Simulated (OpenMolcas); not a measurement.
# Au⁶⁺ among point charges: CASSCF and CASPT2 levels and susceptibility, part 2 of 2

Aim: the splitting of the states of Au⁶⁺ in the field of 6 point charges, its lowest levels with spin-orbit coupling and its magnetic susceptibility.

OpenMolcas 26.06; ANO-RCC-VDZP, DKH2, active space 5 electrons in 5 orbitals (5d), orbitals: per spin and parity. Surroundings: 6 point charges of -0.85 e arranged as a trigonal antiprism (D3d), 2.02 Å from the ion, with a polar angle of 60.8° against the regular 54.74°. The steps go on from the part before.

## (7) CASPT2: IPEA 0.25, imaginary shift 0.1 (closed shells correlated: 5s 5p)

a.inp

```
>>> COPY JOB001 $Project.JobIph
&CASPT2
Multistate=1 1
Frozen=14 16
IPEA=0.25
Imaginary=0.1
MaxIter=60
WThr=0.0 0.3 0.05
PrWF=0.5
NoMix
>>> COPY JOB002 $Project.JobIph
&CASPT2
Multistate=24 1 2 3 4 5 6 7 8 9 10 11 12 13 14 15 16 17 18 19 20 21 22
23 24
NoMult
Frozen=14 16
IPEA=0.25
Imaginary=0.1
MaxIter=60
WThr=0.0 0.3 0.05
PrWF=0.5
NoMix
>>> COPY JOB003 $Project.JobIph
&CASPT2
Multistate=75 1 2 3 4 5 6 7 8 9 10 11 12 13 14 15 16 17 18 19 20 21 22
23 24 25 26 27 28 29 30 31 32 33 34 35 36 37 38 39 40 41 42 43 44 45 46
47 48 49 50 51 52 53 54 55 56 57 58 59 60 61 62 63 64 65 66 67 68 69 70
71 72 73 74 75
NoMult
Frozen=14 16
IPEA=0.25
Imaginary=0.1
MaxIter=60
WThr=0.0 0.3 0.05
PrWF=0.5
NoMix
```

The log of the run:

```text
Orbital specifications:
      -----------------------

      Symmetry species                           1   2
                                                ag  au
      Frozen orbitals                           14  16
      Inactive orbitals                          1   3
      Active orbitals                            5   0
      Secondary orbitals                         7  13
      Deleted orbitals                           0   0
      Number of basis functions                 27  32
Type of calculation                        SS-CASPT2
      Fock operator                              state-specific
      IPEA shift                                 0.25
      Real shift                                 0.00
      Imaginary shift                            0.10
      The input orbitals will be transformed to quasi-canonical
Reference energy:      -18992.9596306981
      E2 (Non-variational):      -0.1460603971
      Shift correction:          -0.0000505860
      E2 (Variational):          -0.1461109831
      Total energy:          -18993.1057416812
      Residual norm:              0.0000005225
      Reference weight:           0.97416
      Contributions to the CASPT2 correlation energy
      Active & Virtual Only:         -0.0314222628
      One Inactive Excited:          -0.0775857022
      Two Inactive Excited:          -0.0370524322
::    CASPT2 Root  1     Total energy: -18993.10574168
Orbital specifications:
      -----------------------

      Symmetry species                           1   2
                                                ag  au
      Frozen orbitals                           14  16
      Inactive orbitals                          1   3
      Active orbitals                            5   0
      Secondary orbitals                         7  13
      Deleted orbitals                           0   0
      Number of basis functions                 27  32
Type of calculation                        SS-CASPT2
      Fock operator                              state-specific
      IPEA shift                                 0.25
      Real shift                                 0.00
      Imaginary shift                            0.10
      The input orbitals will be transformed to quasi-canonical
Reference energy:      -18992.8173014645
      E2 (Non-variational):      -0.1534780406
      Shift correction:          -0.0000572247
      E2 (Variational):          -0.1535352653
      Total energy:          -18992.9708367298
      Residual norm:              0.0000002321
      Reference weight:           0.97243
      Contributions to the CASPT2 correlation energy
      Active & Virtual Only:         -0.0339188983
      One Inactive Excited:          -0.0820067612
      Two Inactive Excited:          -0.0375523811
Reference energy:      -18992.8171590422
      E2 (Non-variational):      -0.1532862969
      Shift correction:          -0.0000571891
      E2 (Variational):          -0.1533434861
      Total energy:          -18992.9705025283
      Residual norm:              0.0000002392
      Reference weight:           0.97249
      Contributions to the CASPT2 correlation energy
      Active & Virtual Only:         -0.0338470304
      One Inactive Excited:          -0.0819957938
      Two Inactive Excited:          -0.0374434728
::    CASPT2 Root  1     Total energy: -18992.97083673
::    CASPT2 Root  2     Total energy: -18992.97050253
::    CASPT2 Root  3     Total energy: -18992.97056870
::    CASPT2 Root  4     Total energy: -18992.96766231
::    CASPT2 Root  5     Total energy: -18992.96784192
::    CASPT2 Root  6     Total energy: -18992.96777169
::    CASPT2 Root  7     Total energy: -18992.96702144
::    CASPT2 Root  8     Total energy: -18992.96692864
::    CASPT2 Root  9     Total energy: -18992.96678743
::    CASPT2 Root 10     Total energy: -18992.94886438
::    CASPT2 Root 11     Total energy: -18992.94892195
::    CASPT2 Root 12     Total energy: -18992.94418593
::    CASPT2 Root 13     Total energy: -18992.94197233
::    CASPT2 Root 14     Total energy: -18992.94207926
::    CASPT2 Root 15     Total energy: -18992.94139230
::    CASPT2 Root 16     Total energy: -18992.93520026
::    CASPT2 Root 17     Total energy: -18992.93521110
::    CASPT2 Root 18     Total energy: -18992.87991718
::    CASPT2 Root 19     Total energy: -18992.87779688
::    CASPT2 Root 20     Total energy: -18992.87778348
::    CASPT2 Root 21     Total energy: -18992.87779393
::    CASPT2 Root 22     Total energy: -18992.87652884
::    CASPT2 Root 23     Total energy: -18992.87392918
::    CASPT2 Root 24     Total energy: -18992.87391252
Orbital specifications:
      -----------------------

      Symmetry species                           1   2
                                                ag  au
      Frozen orbitals                           14  16
      Inactive orbitals                          1   3
      Active orbitals                            5   0
      Secondary orbitals                         7  13
      Deleted orbitals                           0   0
      Number of basis functions                 27  32
Type of calculation                        SS-CASPT2
      Fock operator                              state-specific
      IPEA shift                                 0.25
      Real shift                                 0.00
      Imaginary shift                            0.10
      The input orbitals will be transformed to quasi-canonical
Reference energy:      -18992.7541779530
      E2 (Non-variational):      -0.1526682883
      Shift correction:          -0.0000541834
      E2 (Variational):          -0.1527224716
      Total energy:          -18992.9069004247
      Residual norm:              0.0000001377
      Reference weight:           0.97284
      Contributions to the CASPT2 correlation energy
      Active & Virtual Only:         -0.0314478892
      One Inactive Excited:          -0.0880920121
      Two Inactive Excited:          -0.0331283871
Reference energy:      -18992.7536694249
      E2 (Non-variational):      -0.1528105675
      Shift correction:          -0.0000546341
      E2 (Variational):          -0.1528652016
      Total energy:          -18992.9065346264
      Residual norm:              0.0000001346
      Reference weight:           0.97275
      Contributions to the CASPT2 correlation energy
      Active & Virtual Only:         -0.0314292005
      One Inactive Excited:          -0.0884238115
      Two Inactive Excited:          -0.0329575555
::    CASPT2 Root  1     Total energy: -18992.90690042
::    CASPT2 Root  2     Total energy: -18992.90653463
::    CASPT2 Root  3     Total energy: -18992.90636141
::    CASPT2 Root  4     Total energy: -18992.90537779
::    CASPT2 Root  5     Total energy: -18992.90487489
::    CASPT2 Root  6     Total energy: -18992.90476629
::    CASPT2 Root  7     Total energy: -18992.90401243
::    CASPT2 Root  8     Total energy: -18992.90417797
::    CASPT2 Root  9     Total energy: -18992.90409488
::    CASPT2 Root 10     Total energy: -18992.90310775
::    CASPT2 Root 11     Total energy: -18992.90305869
::    CASPT2 Root 12     Total energy: -18992.90302464
::    CASPT2 Root 13     Total energy: -18992.90219870
::    CASPT2 Root 14     Total energy: -18992.89172284
::    CASPT2 Root 15     Total energy: -18992.89097772
::    CASPT2 Root 16     Total energy: -18992.89096215
::    CASPT2 Root 17     Total energy: -18992.88730602
::    CASPT2 Root 18     Total energy: -18992.88733913
::    CASPT2 Root 19     Total energy: -18992.88090075
::    CASPT2 Root 20     Total energy: -18992.87888947
::    CASPT2 Root 21     Total energy: -18992.87894258
::    CASPT2 Root 22     Total energy: -18992.87740504
::    CASPT2 Root 23     Total energy: -18992.87655478
::    CASPT2 Root 24     Total energy: -18992.87435897
::    CASPT2 Root 25     Total energy: -18992.87438925
::    CASPT2 Root 26     Total energy: -18992.86715064
::    CASPT2 Root 27     Total energy: -18992.86708091
::    CASPT2 Root 28     Total energy: -18992.86675699
::    CASPT2 Root 29     Total energy: -18992.86393706
::    CASPT2 Root 30     Total energy: -18992.86398593
```

Time for this run: 7.7 s (1 thread of Arm Neoverse V1, shared host).

SS-CASPT2: lowest energy less the reference's lowest, -0.1461 hartree; reference weights 0.967 to 0.974.

Spin-free states, with their symmetry labels:

```csv
state,degeneracy,E (cm-1),free-ion L (%)
6A1,1,0,S (100)
4A2,1,29608,G (90)
4E,2,29674,G (90)
4A1,1,30281,G (99)
4E,2,30285,G (99)
4E,2,30456,G (99)
4A1,1,30497,G (100)
4E,2,34424,P (60)
4A2,1,35457,P (90)
4E,2,35931,D (96)
4A1,1,36071,D (98)
4E,2,37428,D (67)
2A1,1,43641,I (89)
2E,2,43740,I (90)
2A2,1,43975,I (93)
2E,2,44097,I (95)
2E,2,44247,I (96)
2A2,1,44274,I (96)
2A1,1,44473,I (98)
2E,2,44488,I (99)
2A1,1,44673,I (100)
2A1,1,46972,D (61)
2E,2,47137,D (62)
2E,2,47937,D (83)
```

With spin-orbit coupling:

| E (cm-1) | Degeneracy | Label | 2S+1 | g |
| --- | --- | --- | --- | --- |
| 0 | 2 | E1/2 | 6 | 1.61 5.49 5.49 |
| 160 | 2 | E3/2 | 6 | 0.00 0.00 5.65 |
| 340 | 2 | E1/2 | 6 | 0.13 0.13 9.18 |
| 19000 | 2 | E1/2 | 4 | 0.35 2.99 2.99 |
| 20380 | 2 | E3/2 | 4 | 0.00 0.00 3.02 |
| 21470 | 2 | E1/2 | 4 | 0.23 0.23 4.56 |
| 28170 | 2 | E1/2 | 4 | 1.18 3.97 3.97 |
| 28790 | 2 | E3/2 | 4 | 0.00 0.00 3.31 |
| 29420 | 2 | E1/2 | 4 | 0.32 0.32 5.07 |
| 29460 | 2 | E1/2 | 4 | 2.31 3.14 3.14 |
| 30090 | 2 | E1/2 | 4 | 0.07 0.07 6.97 |
| 30380 | 2 | E3/2 | 4 | 0.00 0.00 6.02 |
| 31120 | 2 | E1/2 | 4 | 2.81 4.47 4.47 |
| 31350 | 2 | E1/2 | 4 | 4.35 4.35 4.87 |
| 31380 | 2 | E3/2 | 4 | 0.00 0.00 3.05 |
| 31530 | 2 | E1/2 | 4 | 2.70 4.44 4.44 |
| 31680 | 2 | E3/2 | 4 | 0.00 0.00 5.93 |
| 31740 | 2 | E1/2 | 4 | 2.07 2.07 8.44 |
| 32450 | 2 | E1/2 | 4 | 1.26 1.88 1.88 |
| 32510 | 2 | E3/2 | 4 | 0.00 0.00 3.25 |
| 32680 | 2 | E1/2 | 4 | 0.19 4.37 4.37 |
| 33400 | 2 | E3/2 | 4 | 0.00 0.00 3.30 |
| 33410 | 2 | E1/2 | 4 | 2.45 2.45 3.15 |
| 33810 | 2 | E1/2 | 4 | 1.02 1.02 5.76 |

Powder χT (cm³ K/mol): 2.00 at 2 K, 2.05 at 5 K, 2.13 at 10 K, 2.29 at 20 K, 2.75 at 50 K, 3.25 at 100 K, 3.50 at 150 K, 3.63 at 200 K, 3.71 at 250 K, 3.75 at 300 K.

## (8) The methods side by side

A. CASSCF
B. SS-CASPT2, IPEA 0.25, imaginary shift 0.1 (closed shells correlated: 5s 5p)

```csv
method,ground state,first gap with spin-orbit (cm-1),χT at 300 K
A,6A1,132.0,3.87
B,6A1,156.3,3.75
```

## (9) What came out

The summary covers parts 1 to 2.

| quantity | value |
| --- | --- |
| method | SS-CASPT2, IPEA 0.25, imaginary shift 0.1 (closed shells correlated: 5s 5p) |
| spin-free ground state | 6A1, 1-fold in its orbital part |
| lowest level | 2-fold E1/2, g = 1.61, 5.49, 5.49 |
| next level | 156.3 cm⁻¹ |
| χT at 300 K | 3.75 cm³ K/mol |
| effective moment at 300 K | 5.48 μB |

Cost by method:

```
                                              method  time of its own steps  time with the reference
                                           A. CASSCF                   23 s                     23 s
B. SS-CASPT2, IPEA 0.25, imaginary shift 0.1, +5s 5p                  7.7 s                     31 s
```

Times are of one thread on a shared host.

**Reading.** The spin-free ground state (6A1) comes to 100 % from free-ion S terms and keeps the highest spin of the shell. χT at 300 K is 3.75, against 4.39 cm³ K/mol for the spin alone, so spin-orbit coupling lowers it. An active space of the d shell alone favours high spin; real ions in strong fields can be low spin. CASPT2 does not keep the components of a term degenerate, and the means are used. The field of point charges can differ much from that of real complexes. With metal d orbitals alone active, the gaps between spin states are rough; where two lie within a few thousand cm-1, their order is open. This is an electrostatic model: the charges have no orbitals.
